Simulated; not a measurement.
# SiC: a one-atom displacement scan, part 2 of 3

The task, for SiC: measure how stiffly atom 3 (C) is held.

DFT PBE, scalar-relativistic, plane waves, PAW. The steps go on from the part before.

## 9. Variant: starting moments, mp_grid.shift [0.5, 0.5, 0.5], spin_polarized true

File input.yaml:

```yaml
crystal:
  lattice:
    - [3.0919867344, 0.0, 0.0]
    - [-1.5459933672, 2.6777390602, 0.0]
    - [0.0, 0.0, 5.0737646004]
  atoms:
    - { symbol: Si, position: [0.3333333333, 0.6666666667, 0.0045636718], spin: 0.5 }
    - { symbol: Si, position: [0.6666666667, 0.3333333333, 0.5045636718], spin: 4.0 }
    - { symbol: C, position: [0.3874419939, 0.7062769553, 0.3804363282], spin: 1.0 }
    - { symbol: C, position: [0.6666666667, 0.3333333333, 0.8804363282], spin: -0.5 }
basis:
  ecutwfc: 420
kpoints:
  mp_grid: { grid: [12, 12, 6], shift: [0.5, 0.5, 0.5] }
hamiltonian:
  xc: pbe
scf:
  occupations: { method: gaussian, width: 0.05 }
output:
  forces: true
  eigenvalues: true
  stress: true
magnetization:
  spin_polarized: true
```

Launch:

```console
$ dft run input.yaml --threads 1 --pin off --max-ram 2560MiB --backend cpu --events-out ev --progress --plain --runs-dir out
```

Log:

```text
Warning: RAYON_NUM_THREADS=1 ignored (pool sized by the plan → 1); use --threads N
Engine: dft, x86_64-unknown-linux-gnu
Pseudopotentials: kind: paw
Pseudopotential: Si, paw, valence charge 4, recommended cutoff 420 eV (normal), Si.paw
Pseudopotential: C, paw, valence charge 4, recommended cutoff 420 eV (normal), C.paw
Functional definition: PBE
  parameter kappa = 0.804
  parameter beta = 0.06672455060314922
  exchange = pbe_x(kappa = kappa, mu = beta*pi^2/3)
  correlation = pbe_c(beta = beta)
Crystal: 4 atoms, lattice volume = 42.008 Å³
Basis set: ecut = 420 eV, 809 PW (Γ), exchange–correlation on 48×48×72 points (8 copies of the dense FFT grid, shifted against one another)
Bands: 15, of which v1, the nominal top of the filled ones, is band 8 counted from 1 (7 counted from 0)
Symmetry: 1 space group operations
Space group: P1 (ITA 1), of the structure as read, at distance tolerance 3.5e-5 Å
Magnetic group: BNS 1.1 (UNI 1), of the structure as read, at distance tolerance 3.5e-5 Å
k-points: 432 of 864 (time reversal used)
Non-local potential: Si, projectors of the file, l = 0: 2, l = 1: 2, l = 2: 2
Non-local potential: C, projectors of the file, l = 0: 2, l = 1: 2, l = 2: 1
PAW form: soft (Blöchl's): semilocal exchange-correlation on the pseudo side does not see the compensation charge
PAW one-centre angular grid: Si, 110 points (default); XC on 64 Gauss nodes
PAW one-centre angular grid: C, 110 points (default); XC on 64 Gauss nodes
Initial density: superposition of atomic densities (chi_scale 0.1, normalization cell)
Starting moments: Σ|m| = 6 μB on 4 of 4 sites
Initial wavefunctions: pseudopotential atomic-orbital guess
Functional: x = pbe(κ = 0.804, μ = 0.2195149727645171), c = pbe(β = 0.06672455060314922)
SCF iter   1: F=—  HF=-1774.534014 eV  |F-HF|=—  |Δ(HF+E_count)|=         —  Δρ=1.19e-1 (↑1.03e-1 ↓1.19e-1)  dr2=1.24e1  dr2_m=2.45e0  M=0.000 μB ∫|m|=0.549 μB  β_m=0.30  ethr=3.10e-3  ⟨swp⟩=6.3  Hψ=79108  notcnv=0
preconditioner: auto → none  [insulator: Δε(μ)=2.270 eV  Ē_g=14.210 eV  σ=0.050 eV  W_gap=1.00  n_scr=2 (ndim 8)  ℏωp=22.9 eV  f_vac=0.000  D(μ)=0.00/eV (n_scr^D=0)  ε∞_Penn≈3.6]
SCF iter   2: F=—  HF=-1772.637765 eV  |F-HF|=—  |Δ(HF+E_count)|=    1.90e0  Δρ=6.59e-2 (↑5.97e-2 ↓6.59e-2)  dr2=1.28e0  dr2_m=1.23e0  M=0.000 μB ∫|m|=0.480 μB  β_m=0.30  ethr=3.10e-3  ⟨swp⟩=3.0  Hψ=35048  notcnv=0  defer=1691
SCF iter   3: F=—  HF=-1773.196912 eV  |F-HF|=—  |Δ(HF+E_count)|=   5.59e-1  Δρ=4.32e-2 (↑4.09e-2 ↓4.32e-2)  dr2=1.66e-1  dr2_m=6.08e-1  M=0.000 μB ∫|m|=0.390 μB  β_m=0.30  ethr=3.10e-3  ⟨swp⟩=2.3  Hψ=23072  notcnv=0  defer=1694
SCF iter   4: F=—  HF=-1773.635543 eV  |F-HF|=—  |Δ(HF+E_count)|=   4.39e-1  Δρ=2.79e-2 (↑2.79e-2 ↓2.79e-2)  dr2=2.40e-3  dr2_m=2.99e-1  M=0.000 μB ∫|m|=0.306 μB  β_m=0.30  ethr=1.04e-3  ⟨swp⟩=2.9  Hψ=24729  notcnv=0  defer=1695
SCF iter   5: F=—  HF=-1773.863310 eV  |F-HF|=—  |Δ(HF+E_count)|=   2.28e-1  Δρ=2.00e-2 (↑2.00e-2 ↓1.99e-2)  dr2=6.90e-4  dr2_m=1.52e-1  M=0.000 μB ∫|m|=0.241 μB  β_m=0.30  ethr=1.50e-5  ⟨swp⟩=2.4  Hψ=25372  notcnv=0  defer=1698
SCF iter   6: F=—  HF=-1773.981932 eV  |F-HF|=—  |Δ(HF+E_count)|=   1.19e-1  Δρ=1.43e-2 (↑1.43e-2 ↓1.43e-2)  dr2=2.30e-4  dr2_m=7.87e-2  M=0.000 μB ∫|m|=0.190 μB  β_m=0.30  ethr=4.31e-6  ⟨swp⟩=3.0  Hψ=26936  notcnv=0  defer=1695
SCF iter   7: F=—  HF=-1774.044759 eV  |F-HF|=—  |Δ(HF+E_count)|=   6.28e-2  Δρ=1.03e-2 (↑1.03e-2 ↓1.03e-2)  dr2=4.62e-5  dr2_m=4.11e-2  M=0.000 μB ∫|m|=0.150 μB  β_m=0.30  ethr=1.44e-6  ⟨swp⟩=3.4  Hψ=27256  notcnv=0  defer=1694
Mixer restart at iter 7: flushing history
spin-set hold released at iteration 7 (site moments contracting): the magnetisation degrees of freedom join the quasi-Newton model from the next iteration; the mixer history was flushed
SCF iter   8: F=—  HF=-1774.078161 eV  |F-HF|=—  |Δ(HF+E_count)|=   3.34e-2  Δρ=7.53e-3 (↑7.51e-3 ↓7.53e-3)  dr2=8.74e-6  dr2_m=2.18e-2  M=0.000 μB ∫|m|=0.119 μB  β_m=0.65  ethr=2.88e-7  ⟨swp⟩=3.2  Hψ=26129  notcnv=0  defer=1692
SCF iter   9: F=—  HF=-1774.118805 eV  |F-HF|=—  |Δ(HF+E_count)|=   4.06e-2  Δρ=1.28e-3 (↑1.28e-3 ↓8.52e-4)  dr2=4.95e-4  dr2_m=4.06e-4  M=0.000 μB ∫|m|=0.023 μB  β_m=0.72  ethr=5.46e-8  ⟨swp⟩=5.0  Hψ=39898  notcnv=0  defer=1689
SCF iter  10: F=—  HF=-1774.119261 eV  |F-HF|=—  |Δ(HF+E_count)|=   4.56e-4  Δρ=7.17e-4 (↑5.00e-4 ↓7.17e-4)  dr2=5.05e-4  dr2_m=1.06e-4  M=0.000 μB ∫|m|=0.012 μB  β_m=0.66  ethr=5.46e-8  ⟨swp⟩=3.5  Hψ=27331  notcnv=0  defer=1673
SCF iter  11: F=—  HF=-1774.119280 eV  |F-HF|=—  |Δ(HF+E_count)|=   1.92e-5  Δρ=1.89e-4 (↑7.70e-5 ↓1.89e-4)  dr2=3.23e-5  dr2_m=2.86e-6  M=0.000 μB ∫|m|=0.002 μB  β_m=0.55  ethr=5.46e-8  ⟨swp⟩=3.3  Hψ=23931  notcnv=0  defer=1673
SCF iter  12: F=—  HF=-1774.117996 eV  |F-HF|=—  |Δ(HF+E_count)|=   1.28e-3  Δρ=5.30e-5 (↑4.48e-5 ↓5.30e-5)  dr2=8.47e-7  dr2_m=7.42e-7  M=0.000 μB ∫|m|=0.001 μB  β_m=0.54  ethr=5.46e-8  ⟨swp⟩=2.0  Hψ=18408  notcnv=0  defer=1673
SCF iter  13: F=—  HF=-1774.117996 eV  |F-HF|=—  |Δ(HF+E_count)|=   7.87e-7  Δρ=2.42e-5 (↑2.42e-5 ↓2.35e-5)  dr2=7.52e-8  dr2_m=2.05e-7  M=0.000 μB ∫|m|=0.000 μB  β_m=0.67  ethr=6.25e-10  ⟨swp⟩=9.1  Hψ=78684  notcnv=0
SCF iter  14: F=—  HF=-1774.117997 eV  |F-HF|=—  |Δ(HF+E_count)|=   3.68e-7  Δρ=1.41e-5 (↑6.72e-6 ↓1.41e-5)  dr2=9.99e-8  dr2_m=3.47e-8  M=0.000 μB ∫|m|=0.000 μB  β_m=0.64  ethr=4.70e-10  ⟨swp⟩=5.2  Hψ=51260  notcnv=0
SCF iter  15: F=—  HF=-1774.117997 eV  |F-HF|=—  |Δ(HF+E_count)|=   4.33e-8  Δρ=2.32e-6 (↑2.32e-6 ↓1.75e-6)  dr2=9.35e-10  dr2_m=1.39e-9  M=0.000 μB ∫|m|=0.000 μB  β_m=0.74  ethr=4.70e-10  ⟨swp⟩=4.6  Hψ=45220  notcnv=0
SCF iter  16: F=—  HF=-1774.117997 eV  |F-HF|=—  |Δ(HF+E_count)|=   2.30e-9  Δρ=6.38e-7 (↑5.85e-7 ↓6.38e-7)  dr2=1.02e-10  dr2_m=1.31e-10  M=0.000 μB ∫|m|=0.000 μB  β_m=0.75  ethr=5.84e-12  ⟨swp⟩=3.1  Hψ=31616  notcnv=0
SCF iter  17: F=-1774.117997 eV  HF=-1774.117997 eV  |F-HF|=7.96e-12  |Δ(HF+E_count)|=  1.91e-10  Δρ=1.59e-7 (↑1.33e-7 ↓1.59e-7)  dr2=3.01e-12  dr2_m=7.52e-12  M=0.000 μB ∫|m|=0.000 μB  ethr=1.00e-12  ⟨swp⟩=2.1  Hψ=23928  notcnv=0
SCF 1 converged in 17 iterations: F = -1774.117997 eV  dr2 = 3.01e-12
WARN: the starting moments were not kept: the SCF closed with an absolute magnetisation of 2.2e-6 μB, where they sum to 6 μB in size (4 sites). That is at most 0.1 of that sum. Measured as dr2_m measures the in/out step, that magnetisation stands 8.1e-13 eV from none, at or under the dr2_threshold of 1.0e-7 eV: it is no larger than a step whose dr2_m would equal this threshold. The system may hold no moment; this SCF shows only that its start led to no more than that. To try another start: raise the starting moments (crystal.atoms[].spin, magnetization.per_species, magnetization.initial_magnetization, or on a non-collinear deck that types none of these the spinor_matrix: blocks that start its atoms; where the total moment is fixed, keep their sum and leave initial_magnetization as it is; typed ones take the place of any that the run laid by itself, positive ones on a crystal's lanthanoids without a Hubbard term where scf.initial_density.shell_occupations: [] is typed) or, if the notice of its spin-set hold's release reads "site moments contracting" or "site moments show no strong build", lengthen the hold (scf.mixing.spin_hold: { on: { confirm: 4 } }). Each may lead to a state that holds a moment. A second SCF, from the converged charge density, with the starting moments and any scf.initial_density.shell_occupations laid on it anew, would have followed, and was not run: the deck does not ask for one (magnetization.retry_lost_moments is false, the default). To let it run, set magnetization.retry_lost_moments: true and run the deck again, where that key's refused combinations let it; where memory then withholds it, that run's warning says so.
SCF converged after 17 iterations
Magnetization: 0.0000 μB (8.0000 up, 8.0000 down)
Absolute magnetization: 0.0000 μB (∫|ρ↑−ρ↓|, with the PAW one-centre terms)
Spin contamination: 0.0000 ħ² per cell (⟨S²⟩ above its minimum at these occupations)
Per-site moments (μB) at R_I (Å): [(6.45791914941903e-8, 0.7808607689834033), (-9.234246149971218e-8, 0.7410368903374899), (-1.3895582666659425e-7, 0.7410368903374899), (3.9264927079629124e-7, 0.7808607689834033)]
Free energy (F): -1774.117997 eV
Harris-Foulkes:  -1774.117997 eV  (|F-HF|=7.96e-12)
Internal energy: -1774.117997 eV  (E = F + TS)
E sigma→0 (E₀):  -1774.117997 eV
Fermi energy:    10.774756 eV
--- Per-component energies (eV) ---
  E_band       = 54.994471
  E_kinetic    = 270.232448
  E_local      = -213.287575  (includes V_loc(G=0)·N_el)
  E_nonlocal   = 103.479027
  E_hartree    = 65.539278
  E_xc         = -210.607160
  E_vxc        = -218.212870  (∫ρ·V_xc dr)
  E_paw        = -1224.049128  (= ΣΔE_a)
  E_vpaw       = -18.295136  (= ΣTr[D̂ρ^β])
  E_aug_tail   = 0.000026  (compensation charges beyond the density's cutoff)
  E_ewald      = -565.424912
  E_smearing   = -0.000000  (= −TS)
  E_closure    = -0.000000  (closes the sum)
  Σ components = -1774.117997   (vs F -1774.117997, Δ=0.00e0)
--- Forces (eV/Å), atoms counted from 1 ---
  atom   1  Si     0.22290870     0.23038032     0.05964133
  atom   2  Si     1.19110381     1.79591548     0.35087324
  atom   3  C     -1.40723299    -2.02955435    -0.40005588
  atom   4  C     -0.00677928     0.00325880    -0.01045806
  max |Σ_I F_I| component: 6.34e-7 eV/Å
--- Stress (GPa, compression-positive) ---
       -2.014616      -3.017274       1.068611
       -3.017274       5.427139       2.300952
        1.068610       2.300952       0.315068
  P = ⅓ Tr σ = 1.2425 GPa (12.425 kbar)
--- Band table (eV; the first three rows and the last of 864) ---
  k-point 0 ↑: bands = ["-5.8952", "-2.5927", "1.1196", "7.4490", "8.0302", "8.8135", "9.2055", "9.5629", "14.4514", "15.4859", "15.9771", "16.2807", "17.1050", "17.7109", "18.7349"]
  k-point 1 ↑: bands = ["-5.6282", "-3.4269", "2.3852", "7.5134", "7.7611", "8.1786", "8.9293", "9.3422", "14.6624", "15.5457", "16.2655", "16.5637", "16.8798", "17.3329", "18.2045"]
  k-point 2 ↑: bands = ["-5.1034", "-4.3488", "4.1323", "5.9481", "7.8749", "8.3157", "8.6251", "9.0504", "15.0645", "15.5921", "16.0478", "16.4353", "16.8532", "17.5013", "18.1638"]
  k-point 431 ↓: bands = ["-3.1674", "-0.9359", "1.4281", "3.6616", "4.0064", "5.9130", "6.9343", "7.9438", "12.4355", "13.0244", "16.0854", "16.6710", "18.4048", "19.7333", "20.8127"]
```

It took 2.1 min on 1 thread of Intel Xeon Platinum 8259CL at 2.50GHz (Skylake/Cascade Lake), shared host; peak memory 0.84 GiB.

```
    run     ending  energy change  pressure (GPa)  gap (eV)  force (eV/Å)  cycles     time
 step 8  converged              0             1.2      1.99          2.50       6     32 s
variant  converged   0.0 meV/atom             1.2      2.20          2.50      17  2.1 min
```

Changing the spin polarisation and k-point mesh moves the energy by 0.0 meV/atom, and the gap on the mesh goes from 1.99 to 2.20 eV. A gap read on a mesh depends on which points the mesh holds, and a coarse mesh shifts the density too.

## 10. x = 0.600 Å

File input.yaml:

```yaml
crystal:
  lattice:
    - [3.0919867344, 0.0, 0.0]
    - [-1.5459933672, 2.6777390602, 0.0]
    - [0.0, 0.0, 5.0737646004]
  atoms:
    - { symbol: Si, position: [0.3333333333, 0.6666666667, 0.0045636718] }
    - { symbol: Si, position: [0.6666666667, 0.3333333333, 0.5045636718] }
    - { symbol: C, position: [0.5497679757, 0.8251078214, 0.3804363282] }
    - { symbol: C, position: [0.6666666667, 0.3333333333, 0.8804363282] }
basis:
  ecutwfc: 420
kpoints:
  mp_grid: { grid: [12, 12, 6] }
hamiltonian:
  xc: pbe
scf:
  occupations: { method: gaussian, width: 0.05 }
output:
  forces: true
  stress: true
  eigenvalues: true
```

Launch:

```console
$ dft run input.yaml --threads 1 --pin off --max-ram 2560MiB --backend cpu --events-out ev --progress --plain --runs-dir out
```

Log (excerpt; [...] marks lines left out):

```text
Warning: RAYON_NUM_THREADS=1 ignored (pool sized by the plan → 1); use --threads N
[...]
[... 4 set-up lines as earlier in the session ...]
[...]
Crystal: 4 atoms, lattice volume = 42.008 Å³
[...]
  atom   3  C      0.50370771    -9.72020984    -4.70280307
  atom   4  C     -0.00466301     0.17559083    -0.08554495
[...]
--- Stress (GPa, compression-positive) ---
        3.544918     -13.835373      -8.358269
      -13.835380      35.560641      13.734473
       -8.358279      13.734485       5.539215
  P = ⅓ Tr σ = 14.8816 GPa (148.816 kbar)
--- Band table (eV; the first three rows and the last of 436) ---
  k-point 0: bands = ["-6.0748", "-2.6435", "0.8635", "6.6785", "8.5395", "8.9670", "9.3447", "10.5074", "13.6403", "14.6531", "16.0567", "16.3801"]
[...]
```

Run time: 24 s. Hardware: 1 thread of Intel Xeon Platinum 8259CL at 2.50GHz (Skylake/Cascade Lake), shared host; peak memory 0.59 GiB.

## 11. Point x = -0.450 Å

Changes to input.yaml since step 10:

```diff
@@ -8,3 +8,3 @@
     - { symbol: Si, position: [0.6666666667, 0.3333333333, 0.5045636718] }
-    - { symbol: C, position: [0.5497679757, 0.8251078214, 0.3804363282] }
+    - { symbol: C, position: [0.1710073516, 0.5478358006, 0.3804363282] }
     - { symbol: C, position: [0.6666666667, 0.3333333333, 0.8804363282] }
```

Launch:

```console
$ dft run input.yaml --threads 1 --pin off --max-ram 2560MiB --backend cpu --events-out ev --progress --plain --runs-dir out
```

Log (excerpt; [...] marks lines left out):

```text
Warning: RAYON_NUM_THREADS=1 ignored (pool sized by the plan → 1); use --threads N
[...]
[... 4 set-up lines as earlier in the session ...]
[...]
Crystal: 4 atoms, lattice volume = 42.008 Å³
[...]
  atom   3  C     13.86287760     7.28743051    -5.92018896
  atom   4  C     -0.19248584    -0.10634678    -0.05736784
[...]
--- Stress (GPa, compression-positive) ---
       41.432920      21.648965     -24.518453
       21.648969       4.914512     -10.286000
      -24.518448     -10.285999       9.343825
  P = ⅓ Tr σ = 18.5638 GPa (185.638 kbar)
--- Band table (eV; the first three rows and the last of 436) ---
  k-point 0: bands = ["-6.0944", "-2.6642", "0.8019", "7.0310", "8.5195", "8.8168", "9.5524", "9.9224", "13.7409", "15.1002", "16.0424", "16.2014"]
[...]
```

Run time: 21 s. Hardware: 1 thread of Intel Xeon Platinum 8259CL at 2.50GHz (Skylake/Cascade Lake), shared host; peak memory 0.59 GiB.

[end of part 2 of 3]
